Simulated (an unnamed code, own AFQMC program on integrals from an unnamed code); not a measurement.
**WS (singlet): AFQMC on the coupled-cluster ladder at distance W1–S2 = 1.678 Å, def2-SVP**

Aim: compute WS (singlet) with auxiliary-field quantum Monte Carlo on the same integrals as coupled cluster, and set the energies side by side.

Computed with the unnamed code, Gaussian basis, and an in-house AFQMC program on its integrals; all values are calculated. Level: def2-SVP, frozen cores.

Plan: PBE (unrestricted); r2SCAN (unrestricted); PBE0 (unrestricted); B3LYP (unrestricted); wB97M-V (unrestricted); B2PLYP (unrestricted); CCSD(T) on RHF; CCSDT(Q) on RHF; Phaseless AFQMC, CISD trial on RHF; Free-projection AFQMC, CISD trial on RHF; Phaseless AFQMC, CISD trial on RHF; UHF; CCSD(T) on UHF; CCSDT(Q) on UHF; Phaseless AFQMC, CISD trial on UHF; Phaseless AFQMC, single-determinant trial on UHF; Free-projection AFQMC, CISD trial on UHF.

21 further runs of the same task are left out: 4 for a known fault of the program, 17 that didn't finish. Runs told in other sessions of the task aren't counted.

### 1 The system

The geometry derives from a PBE0/def2-TZVP stationary point (not a proven minimum). One bond is set to the value named and the two fragments are kept rigid. No spin-orbit coupling is included. Elements past krypton take def2 core potentials.

2 atoms, charge 0, spin multiplicity 1.

Atoms are counted from 1 here; the program's logs count them from 0.

Bond lengths: W1–S2 1.678 Å.

### 2 PBE (unrestricted)

The input, in.yaml:

```yaml
crystal:
  periodic: [false, false, false]
  atoms:
    - {symbol: W, position_ang: [0.000000, 0.000000, 0.000000]}
    - {symbol: S, position_ang: [0.000000, 0.000000, 1.678000]}
basis:
  gaussian: {orbitals: def2-SVP}
magnetization: {spin_polarized: true, initial_magnetization: 0}
hamiltonian: {xc: {name: PBE}}
output: {orbitals: {seedname: orbitals}}
```

On the command line:

```
$ dft run in.yaml --threads 1 --pin off --events-out ev --progress --plain --max-ram 1382MiB
```

The log of the run:

```text
Functional definition: PBE
  name "PBE"
  cite "Perdew, Burke & Ernzerhof, Phys. Rev. Lett. 77, 3865 (1996) doi:10.1103/PhysRevLett.77.3865"
  parent pbe
  parameter kappa = 0.804
  parameter beta = 0.06672455060314922
  exchange = pbe_x(kappa = kappa, mu = beta*pi^2/3)
  correlation = pbe_c(beta = beta)
512 factors; their error is unknown
mean field evaluation 1: about -12641.4847 eV, gradient 2.7e1 eV
mean field evaluation 2: about -12610.0284 eV, gradient 7.0e1 eV
mean field evaluation 4: about -12645.5242 eV, gradient 7.0e0 eV
mean field evaluation 8: about -12645.8030 eV, gradient 3.6e-2 eV
mean field evaluation 16: about -12645.9990 eV, gradient 8.7e-1 eV
mean field evaluation 32: about -12646.3395 eV, gradient 1.8e0 eV
mean field evaluation 64: about -12646.2940 eV, gradient 3.4e0 eV
mean field evaluation 96: about -12645.7719 eV, gradient 3.1e-3 eV
mean field evaluation 128: about -12644.1887 eV, gradient 9.8e0 eV
mean field evaluation 160: about -12646.1992 eV, gradient 2.3e0 eV
mean field -12646.33886843 eV, -464.7443814185 hartree, gradient 4.2e-5 eV, S^2 1.000340; 13 other end points of the search recorded, 0 dependent functions left out
reference -12646.33889915 eV, -464.7443825475 hartree; 15, 15 occupied and 35, 35 virtual orbitals, 512 factors
Total energy: -12646.33889915 eV, -464.7443825475 hartree
```

Run time: 10 s. Hardware: 1 thread of Intel Xeon Platinum 8488C (Sapphire Rapids), shared host.

From the report: ⟨S²⟩ of the determinant 1.000 (pure singlet: 0.00). The determinant of PBE (⟨S²⟩ 1.00) is far from a pure spin state, so its energy mixes those of several spin states; that is harmless only where they are near-degenerate.

### 3 r2SCAN (unrestricted)

in.yaml, as its differences from that of step 2:

```diff
@@ -8,3 +8,2 @@
 magnetization: {spin_polarized: true, initial_magnetization: 0}
-hamiltonian: {xc: {name: PBE}}
-output: {orbitals: {seedname: orbitals}}
+hamiltonian: {xc: {name: r2SCAN}}
```

Same command.

The log of the run (excerpt; [...] marks lines left out):

```text
Functional definition: r2SCAN
  name "r2SCAN"
  cite "Furness, Kaplan, Ning, Perdew & Sun, J. Phys. Chem. Lett. 11, 8208 (2020) doi:10.1021/acs.jpclett.0c02405"
  cite "Furness, Kaplan, Ning, Perdew & Sun, J. Phys. Chem. Lett. 11, 9248 (2020) doi:10.1021/acs.jpclett.0c03077"
  parent r2scan
[...]
512 factors; their error is unknown
[...]
mean field -12650.09551713 eV, -464.8824357119 hartree, gradient 9.0e-6 eV, S^2 1.001138; 11 other end points of the search recorded, 0 dependent functions left out
reference -12650.09553347 eV, -464.8824363123 hartree; 15, 15 occupied and 35, 35 virtual orbitals, 512 factors
Total energy: -12650.09553347 eV, -464.8824363123 hartree
```

Run time: 20 s. Hardware: 1 thread of Intel Xeon Platinum 8488C (Sapphire Rapids), shared host.

From the report: ⟨S²⟩ of the determinant 1.001 (pure singlet: 0.00). The determinant of r2SCAN (⟨S²⟩ 1.00) is far from a pure spin state, so its energy mixes those of several spin states; that is harmless only where they are near-degenerate.

### 4 PBE0 (unrestricted)

in.yaml, as its differences from that of step 3:

```diff
@@ -8,2 +8,3 @@
 magnetization: {spin_polarized: true, initial_magnetization: 0}
-hamiltonian: {xc: {name: r2SCAN}}
+hamiltonian: {xc: {name: PBE0}}
+output: {orbitals: {seedname: orbitals}}
```

Same command.

The log of the run (excerpt; [...] marks lines left out):

```text
Functional definition: PBE0
  name "PBE0"
  cite "Adamo & Barone, J. Chem. Phys. 110, 6158 (1999) doi:10.1063/1.478522"
  cite "Perdew, Burke & Ernzerhof, Phys. Rev. Lett. 77, 3865 (1996) doi:10.1103/PhysRevLett.77.3865"
  parent pbe
[...]
477 factors; integrals over basis functions are off by at most 5.9e-4 eV
[...]
mean field -12645.77370080 eV, -464.7236118911 hartree, gradient 5.1e-5 eV, S^2 1.000772; 6 other end points of the search recorded, 0 dependent functions left out
reference -12645.77372377 eV, -464.7236127353 hartree; 15, 15 occupied and 35, 35 virtual orbitals, 477 factors
Total energy: -12645.77372377 eV, -464.7236127353 hartree
```

Run time: 4.3 s. Hardware: 1 thread of Intel Xeon Platinum 8488C (Sapphire Rapids), shared host.

From the report: ⟨S²⟩ of the determinant 1.001 (pure singlet: 0.00). The determinant of PBE0 (⟨S²⟩ 1.00) is far from a pure spin state, so its energy mixes those of several spin states; that is harmless only where they are near-degenerate.

### 5 B3LYP (unrestricted)

in.yaml, as its differences from that of step 4:

```diff
@@ -8,3 +8,2 @@
 magnetization: {spin_polarized: true, initial_magnetization: 0}
-hamiltonian: {xc: {name: PBE0}}
-output: {orbitals: {seedname: orbitals}}
+hamiltonian: {xc: {name: B3LYP}}
```

The command is unchanged.

The log of the run (excerpt; [...] marks lines left out):

```text
Functional definition: B3LYP
  name "B3LYP"
  cite "Stephens, Devlin, Chabalowski & Frisch, J. Phys. Chem. 98, 11623 (1994) doi:10.1021/j100096a001"
  cite "Becke, Phys. Rev. A 38, 3098 (1988) doi:10.1103/PhysRevA.38.3098"
  cite "Lee, Yang & Parr, Phys. Rev. B 37, 785 (1988) doi:10.1103/PhysRevB.37.785"
  cite "Vosko, Wilk & Nusair, Can. J. Phys. 58, 1200 (1980) doi:10.1139/p80-159"
[...]
477 factors; integrals over basis functions are off by at most 5.9e-4 eV
[...]
mean field -12650.90437899 eV, -464.9121608368 hartree, gradient 3.0e-5 eV, S^2 1.000583; 7 other end points of the search recorded, 0 dependent functions left out
reference -12650.90455166 eV, -464.9121671823 hartree; 15, 15 occupied and 35, 35 virtual orbitals, 477 factors
Total energy: -12650.90455166 eV, -464.9121671823 hartree
```

Wall time 4.4 s (1 thread of Intel Xeon Platinum 8488C (Sapphire Rapids), shared host).

From the report: ⟨S²⟩ of the determinant 1.001 (pure singlet: 0.00). The determinant of B3LYP (⟨S²⟩ 1.00) is far from a pure spin state, so its energy mixes those of several spin states; that is harmless only where they are near-degenerate.

### 6 wB97M-V (unrestricted)

in.yaml, as its differences from that of step 5:

```diff
@@ -8,2 +8,3 @@
 magnetization: {spin_polarized: true, initial_magnetization: 0}
-hamiltonian: {xc: {name: B3LYP}}
+hamiltonian: {xc: {name: wB97M-V}}
+output: {orbitals: {seedname: orbitals}}
```

Same command.

The log of the run (excerpt; [...] marks lines left out):

```text
Functional definition: wB97M-V
  name "wB97M-V"
  cite "Mardirossian & Head-Gordon, J. Chem. Phys. 144, 214110 (2016) doi:10.1063/1.4952647"
  cite "Becke, J. Chem. Phys. 107, 8554 (1997) doi:10.1063/1.475007"
  cite "Vydrov & Van Voorhis, J. Chem. Phys. 133, 244103 (2010) doi:10.1063/1.3521275"
  # Of w^i u^j: cxij and so on, Table III.
[...]
  gx(w, u) = 1 - cx + cx01*u + cx10*w
  gss(w, u) = css00 + css04*u^4 + css10*w + css20*w^2 + css43*w^4*u^3
  gos(w, u) = cos00 + cos10*w + (cos20 + cos21*u)*w^2 + (cos60 + cos61*u)*w^6
[...]
      + integral(e_c_pw_mod_opposite_spin*gos(b97_w_opposite, b97_u_opposite)) + vv10(b, c)
477 factors; integrals over basis functions are off by at most 5.9e-4 eV
125 factors; integrals over basis functions are off by at most 7.6e-4 eV
[...]
mean field -12646.61102886 eV, -464.7543831299 hartree, gradient 1.7e-5 eV, S^2 1.000538; 5 other end points of the search recorded, 0 dependent functions left out
reference -12646.61106533 eV, -464.7543844701 hartree; 15, 15 occupied and 35, 35 virtual orbitals, 477 factors
Total energy: -12646.61106533 eV, -464.7543844701 hartree
```

Run time: 17 s. Hardware: 1 thread of Intel Xeon Platinum 8488C (Sapphire Rapids), shared host; peak memory 0.29 GiB.

From the report: ⟨S²⟩ of the determinant 1.001 (pure singlet: 0.00). The determinant of wB97M-V (⟨S²⟩ 1.00) is far from a pure spin state, so its energy mixes those of several spin states; that is harmless only where they are near-degenerate.

### 7 B2PLYP (unrestricted)

in.yaml, as its differences from that of step 6:

```diff
@@ -8,3 +8,3 @@
 magnetization: {spin_polarized: true, initial_magnetization: 0}
-hamiltonian: {xc: {name: wB97M-V}}
-output: {orbitals: {seedname: orbitals}}
+hamiltonian: {xc: {name: B2PLYP}}
+correlation: {electrons: outside_noble_gas}
```

Launched as before.

The log of the run (excerpt; [...] marks lines left out):

```text
Functional definition: B2PLYP
  name "B2PLYP"
  cite "Grimme, J. Chem. Phys. 124, 034108 (2006) doi:10.1063/1.2148954"
  cite "Becke, Phys. Rev. A 38, 3098 (1988) doi:10.1103/PhysRevA.38.3098"
  cite "Lee, Yang & Parr, Phys. Rev. B 37, 785 (1988) doi:10.1103/PhysRevB.37.785"
[...]
477 factors; integrals over basis functions are off by at most 5.9e-4 eV
[...]
mean field -12637.80240163 eV, -464.4306720496 hartree, gradient 2.6e-6 eV, S^2 1.001427; 7 other end points of the search recorded, 0 dependent functions left out
9 core orbitals not correlated: weight in the atoms' cores, before any rotation towards them, 0.981 or more for the frozen orbitals, at most 0.011 for the correlated occupied ones
reference -12637.80251025 eV, -464.4306760414 hartree; 6, 6 occupied and 35, 35 virtual orbitals, 477 factors
second order -9.64525174 eV of doubles, -0.00000000 eV of singles
Total energy: -12640.40672822 eV, -464.5263792866 hartree
```

Wall time 6 s (1 thread of Intel Xeon Platinum 8488C (Sapphire Rapids), shared host).

From the report: ⟨S²⟩ of the determinant 1.001 (pure singlet: 0.00). The determinant of B2PLYP (⟨S²⟩ 1.00) is far from a pure spin state, so its energy mixes those of several spin states; that is harmless only where they are near-degenerate.

### 8 CCSD(T) on RHF

The input, in.yaml:

```yaml
crystal:
  periodic: [false, false, false]
  atoms:
    - {symbol: W, position_ang: [0.000000, 0.000000, 0.000000]}
    - {symbol: S, position_ang: [0.000000, 0.000000, 1.678000]}
basis:
  gaussian: {orbitals: def2-SVP}
magnetization: {spin_polarized: false}
correlation: {method: ccsd_t, electrons: outside_noble_gas, hamiltonian_folder: ham}
```

Same command.

The log of the run (excerpt; [...] marks lines left out):

```text
Functional definition: HF
  name "HF"
  cite "Fock, Z. Phys. 61, 126 (1930) doi:10.1007/BF01340294"
  parent pbe
[...]
477 factors; integrals over basis functions are off by at most 5.9e-4 eV
[...]
mean field -12612.18204320 eV, -463.4891412435 hartree, gradient 5.0e-6 eV, S^2 0.000000; 6 other end points of the search recorded, 0 dependent functions left out; unrestricted orbitals would lower it
determinant -12612.18204320 eV, -463.4891412435 hartree, with singles and doubles -12619.91696726 eV, -463.7733944598 hartree
determinant -12608.47287717 eV, -463.3528319062 hartree, with singles and doubles -12616.16767650 eV, -463.6356105659 hartree
determinant -12602.69614508 eV, -463.1405409174 hartree, with singles and doubles -12609.81071328 eV, -463.4019964764 hartree
9 core orbitals not correlated: weight in the atoms' cores, before any rotation towards them, 0.978 or more for the frozen orbitals, at most 0.014 for the correlated occupied ones
reference -12612.18204320 eV, -463.4891412435 hartree; 6, 6 occupied and 35, 35 virtual orbitals, 477 factors
second order -7.66293230 eV of doubles, -0.00000000 eV of singles
cycle   1  -7.73664958 eV  change   -1.7e-3 eV  update   1.9e-3
[...]
cycle  10  -7.73825417 eV  change   -1.5e-5 eV  update   5.8e-6
perturbative correction -0.40745379 eV, -0.0149736505 hartree
Total energy: -12620.32775115 eV, -463.7884904894 hartree
```

Wall time 1.8 s (1 thread of Intel Xeon Platinum 8488C (Sapphire Rapids), shared host).

From the report: correlation -8.1457 eV; T1 0.025; largest double amplitude 0.10.

This run also writes the integrals to the folder ham.

### 9 CCSDT(Q) on RHF

in.yaml, as its differences from that of step 8:

```diff
@@ -8,2 +8,2 @@
 magnetization: {spin_polarized: false}
-correlation: {method: ccsd_t, electrons: outside_noble_gas, hamiltonian_folder: ham}
+correlation: {method: ccsdt_q, electrons: outside_noble_gas}
```

Launched as before.

The log of the run (excerpt; [...] marks lines left out):

```text
Functional definition: HF
  name "HF"
  cite "Fock, Z. Phys. 61, 126 (1930) doi:10.1007/BF01340294"
  parent pbe
[...]
864 factors; integrals over basis functions are off by at most 1.5e-7 eV
[...]
mean field -12612.18217410 eV, -463.4891460542 hartree, gradient 1.4e-6 eV, S^2 0.000000; 6 other end points of the search recorded, 0 dependent functions left out; unrestricted orbitals would lower it
determinant -12612.18217410 eV, -463.4891460542 hartree, with singles and doubles -12619.91709959 eV, -463.7733993229 hartree
determinant -12608.47301754 eV, -463.3528370647 hartree, with singles and doubles -12616.16781544 eV, -463.6356156719 hartree
determinant -12602.69630692 eV, -463.1405468650 hartree, with singles and doubles -12609.81087102 eV, -463.4020022734 hartree
9 core orbitals not correlated: weight in the atoms' cores, before any rotation towards them, 0.978 or more for the frozen orbitals, at most 0.014 for the correlated occupied ones
reference -12612.18217410 eV, -463.4891460542 hartree; 6, 6 occupied and 35, 35 virtual orbitals, 864 factors
second order -7.66296210 eV of doubles, -0.00000000 eV of singles
cycle   1  -7.29920661 eV  change    3.6e-1 eV  update   1.4e-1
[...]
cycle  28  -8.16142107 eV  change   -3.6e-7 eV  update   1.3e-6
perturbative correction -0.02653951 eV, -0.0009753091 hartree
Total energy: -12620.37013469 eV, -463.7900480557 hartree
```

It took 10 s on 1 thread of Intel Xeon Platinum 8488C (Sapphire Rapids), shared host; peak memory 0.26 GiB.

From the report: correlation -8.1880 eV; T1 0.024; largest double amplitude 0.15.

### 10 Phaseless AFQMC, CISD trial on RHF

It reads the integrals that the CCSD(T) run on this determinant wrote.

On the command line:

```
$ afqmc ham --method phaseless --trial cisd --walkers 60 --populations 1 --least-time 40 --time-step 0.005 --steps-per-block 50 --equilibration-blocks 40 --max-blocks 300 --target-error 0.00042 --factor-cut 1e-05 --seed 1306 --release-times 0.24,0.6,1.2,2,3,4.2 --release-step 0.04 --release-every 4 --taylor-order 6
```

The log of the run:

```text
orbitals 41  electrons 6 6  factors 339 of 477
reference energy -463.48914124 Eh
CCSD correlation -0.28437534 Eh in 15 cycles, weight of the determinant in the CISD state 0.8409
energy of the start -463.773517 Eh
 block  time / (1/Eh)  mean weight  energy / Eh
     1     0.250  1.0005  -463.768438
     2     0.500  0.9994  -463.773537
     3     0.750  1.0018  -463.781463
     4     1.000  1.0007  -463.785680
     5     1.250  0.9988  -463.788198
     6     1.500  1.0008  -463.785671
     7     1.750  0.9997  -463.788356
     8     2.000  0.9976  -463.789930
     9     2.250  1.0007  -463.798779
    10     2.500  1.0020  -463.784497
    17     4.250  0.9981  -463.790298
    25     6.250  1.0002  -463.785214
    33     8.250  0.9994  -463.787158
    41    10.250  1.0017  -463.779743
    49    12.250  1.0023  -463.787817
    57    14.250  1.0011  -463.804926
    65    16.250  1.0019  -463.792420
    73    18.250  1.0017  -463.792444
    81    20.250  0.9984  -463.792285
    89    22.250  1.0001  -463.805434
    97    24.250  0.9976  -463.791278
   105    26.250  1.0003  -463.790613
   113    28.250  0.9991  -463.782015
   121    30.250  0.9990  -463.792687
   129    32.250  0.9988  -463.778571
   137    34.250  0.9987  -463.778561
   145    36.250  1.0016  -463.782827
   153    38.250  0.9985  -463.790061
   161    40.250  1.0001  -463.779839
   169    42.250  1.0010  -463.771895
   177    44.250  1.0008  -463.793044
   185    46.250  1.0015  -463.805006
   193    48.250  0.9994  -463.785457
   201    50.250  0.9973  -463.790116
   209    52.250  1.0009  -463.775249
   217    54.250  1.0012  -463.789211
   225    56.250  1.0003  -463.789253
   233    58.250  1.0023  -463.785307
   241    60.250  1.0004  -463.785277
   249    62.250  0.9986  -463.794502
   257    64.250  1.0002  -463.811850
   265    66.250  0.9981  -463.789829
   273    68.250  0.9992  -463.781281
   281    70.250  1.0035  -463.786564
   289    72.250  0.9989  -463.795216
   297    74.250  0.9980  -463.788213
   305    76.250  0.9973  -463.779410
   313    78.250  1.0016  -463.789459
   321    80.250  1.0004  -463.793953
   329    82.250  1.0015  -463.784882
   337    84.250  0.9979  -463.793704
blocks merged  error / Eh  count
     1  0.000507  300
     2  0.000626  150
     4  0.000781  75
     8  0.000901  37
    16  0.000981  18
    32  0.000981  9
released: time / (1/Eh)  energy / Eh  error  mean overlap
  0.24  -463.789796  0.000907  0.9932
  0.60  -463.791549  0.000856  0.9840
  1.20  -463.790291  0.001198  0.9842
  2.00  -463.789456  0.001536  0.9947
  3.00  -463.791079  0.001622  1.0086
  4.20  -463.788529  0.002278  1.0002
energy -463.790248 +/- 0.000981 Eh
```

Energy -12620.3756 ± 0.0267 eV. Caveats: constraint bias not in the error; error above the target.

### 11 Free-projection AFQMC, CISD trial on RHF

It reads the integrals that the CCSD(T) run on this determinant wrote.

On the command line:

```
$ afqmc ham --method free --trial cisd --walkers 60 --time-step 0.03 --max-blocks 80 --target-error 0.00042 --factor-cut 1e-05 --seed 9044 --times 0,0.21,0.42,0.81,1.2,1.8,2.4,3 --taylor-order 8
```

The log of the run:

```text
orbitals 41  electrons 6 6  factors 339 of 477
reference energy -463.48914124 Eh
CCSD correlation -0.28437534 Eh in 15 cycles, weight of the determinant in the CISD state 0.8409
repeat  energy at the last time / Eh  error
    10  -463.791691  0.001878
    20  -463.791427  0.001516
    30  -463.792422  0.001368
    40  -463.791743  0.001100
    50  -463.791402  0.001067
    60  -463.790688  0.001050
    70  -463.791161  0.000992
    80  -463.791339  0.000990
time / (1/Eh)  energy / Eh  error  mean overlap
  0.00  -463.773118  0.000507  1.1880
  0.21  -463.779736  0.000600  1.1868
  0.42  -463.783207  0.000613  1.1856
  0.81  -463.786923  0.000612  1.1778
  1.20  -463.788163  0.000709  1.1786
  1.80  -463.789260  0.000724  1.1979
  2.40  -463.790209  0.000975  1.2007
  3.00  -463.791339  0.000990  1.1664
energy -463.791339 +/- 0.000990 Eh
```

Energy -12620.4053 ± 0.0269 eV. Caveats: remainder of the start not in the error; error above the target.

### 12 Phaseless AFQMC, CISD trial on RHF (settings varied)

It reads the integrals that the CCSD(T) run on this determinant wrote.

On the command line:

```
$ afqmc ham --method phaseless --trial cisd --walkers 10 --populations 1 --least-time 40 --time-step 0.005 --steps-per-block 25 --equilibration-blocks 80 --max-blocks 480 --target-error 0.00084 --factor-cut 1e-05 --seed 2371 --taylor-order 6
```

The log of the run:

```text
orbitals 41  electrons 6 6  factors 339 of 477
reference energy -463.48914124 Eh
CCSD correlation -0.28437534 Eh in 15 cycles, weight of the determinant in the CISD state 0.8409
energy of the start -463.773517 Eh
 block  time / (1/Eh)  mean weight  energy / Eh
     1     0.125  1.0010  -463.768361
     2     0.250  1.0006  -463.770004
     3     0.375  1.0019  -463.773231
     4     0.500  1.0010  -463.788568
     5     0.625  0.9991  -463.784165
     6     0.750  0.9964  -463.780072
     7     0.875  0.9959  -463.783338
     8     1.000  0.9994  -463.777741
     9     1.125  0.9992  -463.782776
    10     1.250  1.0003  -463.781748
    15     1.875  1.0007  -463.784266
    29     3.625  0.9937  -463.773036
    43     5.375  1.0042  -463.787566
    57     7.125  1.0020  -463.782295
    71     8.875  0.9969  -463.820439
    85    10.625  0.9995  -463.769089
    99    12.375  0.9989  -463.805867
   113    14.125  0.9990  -463.793170
   127    15.875  1.0017  -463.801894
   141    17.625  0.9978  -463.794343
   155    19.375  1.0027  -463.785438
   169    21.125  1.0013  -463.782833
   183    22.875  0.9947  -463.843788
   197    24.625  0.9968  -463.784880
   211    26.375  0.9950  -463.793024
   225    28.125  0.9921  -463.777315
   239    29.875  0.9994  -463.777806
   253    31.625  1.0032  -463.799176
   267    33.375  0.9987  -463.765064
   281    35.125  0.9936  -463.794296
   295    36.875  0.9948  -463.772443
   309    38.625  0.9996  -463.807208
   323    40.375  0.9949  -463.798528
   337    42.125  1.0011  -463.786376
   351    43.875  1.0017  -463.784332
   365    45.625  1.0013  -463.781364
   379    47.375  0.9998  -463.765259
   393    49.125  1.0000  -463.777375
   407    50.875  0.9997  -463.793146
   421    52.625  1.0045  -463.779378
   435    54.375  1.0030  -463.779727
   449    56.125  0.9992  -463.808782
   463    57.875  1.0038  -463.781722
   477    59.625  0.9994  -463.769355
   491    61.375  1.0065  -463.772178
   505    63.125  1.0034  -463.785507
   519    64.875  1.0035  -463.798109
   533    66.625  1.0007  -463.770839
   547    68.375  0.9999  -463.774944
blocks merged  error / Eh  count
     1  0.001285  480
     2  0.001594  240
     4  0.002115  120
     8  0.002504  60
    16  0.003082  30
    32  0.003452  15
energy -463.789577 +/- 0.003082 Eh
```

Energy -12620.3573 ± 0.0839 eV. The run doesn't count as converged. Caveats: constraint bias not in the error; error above the target.

[end of part 1 of 2]
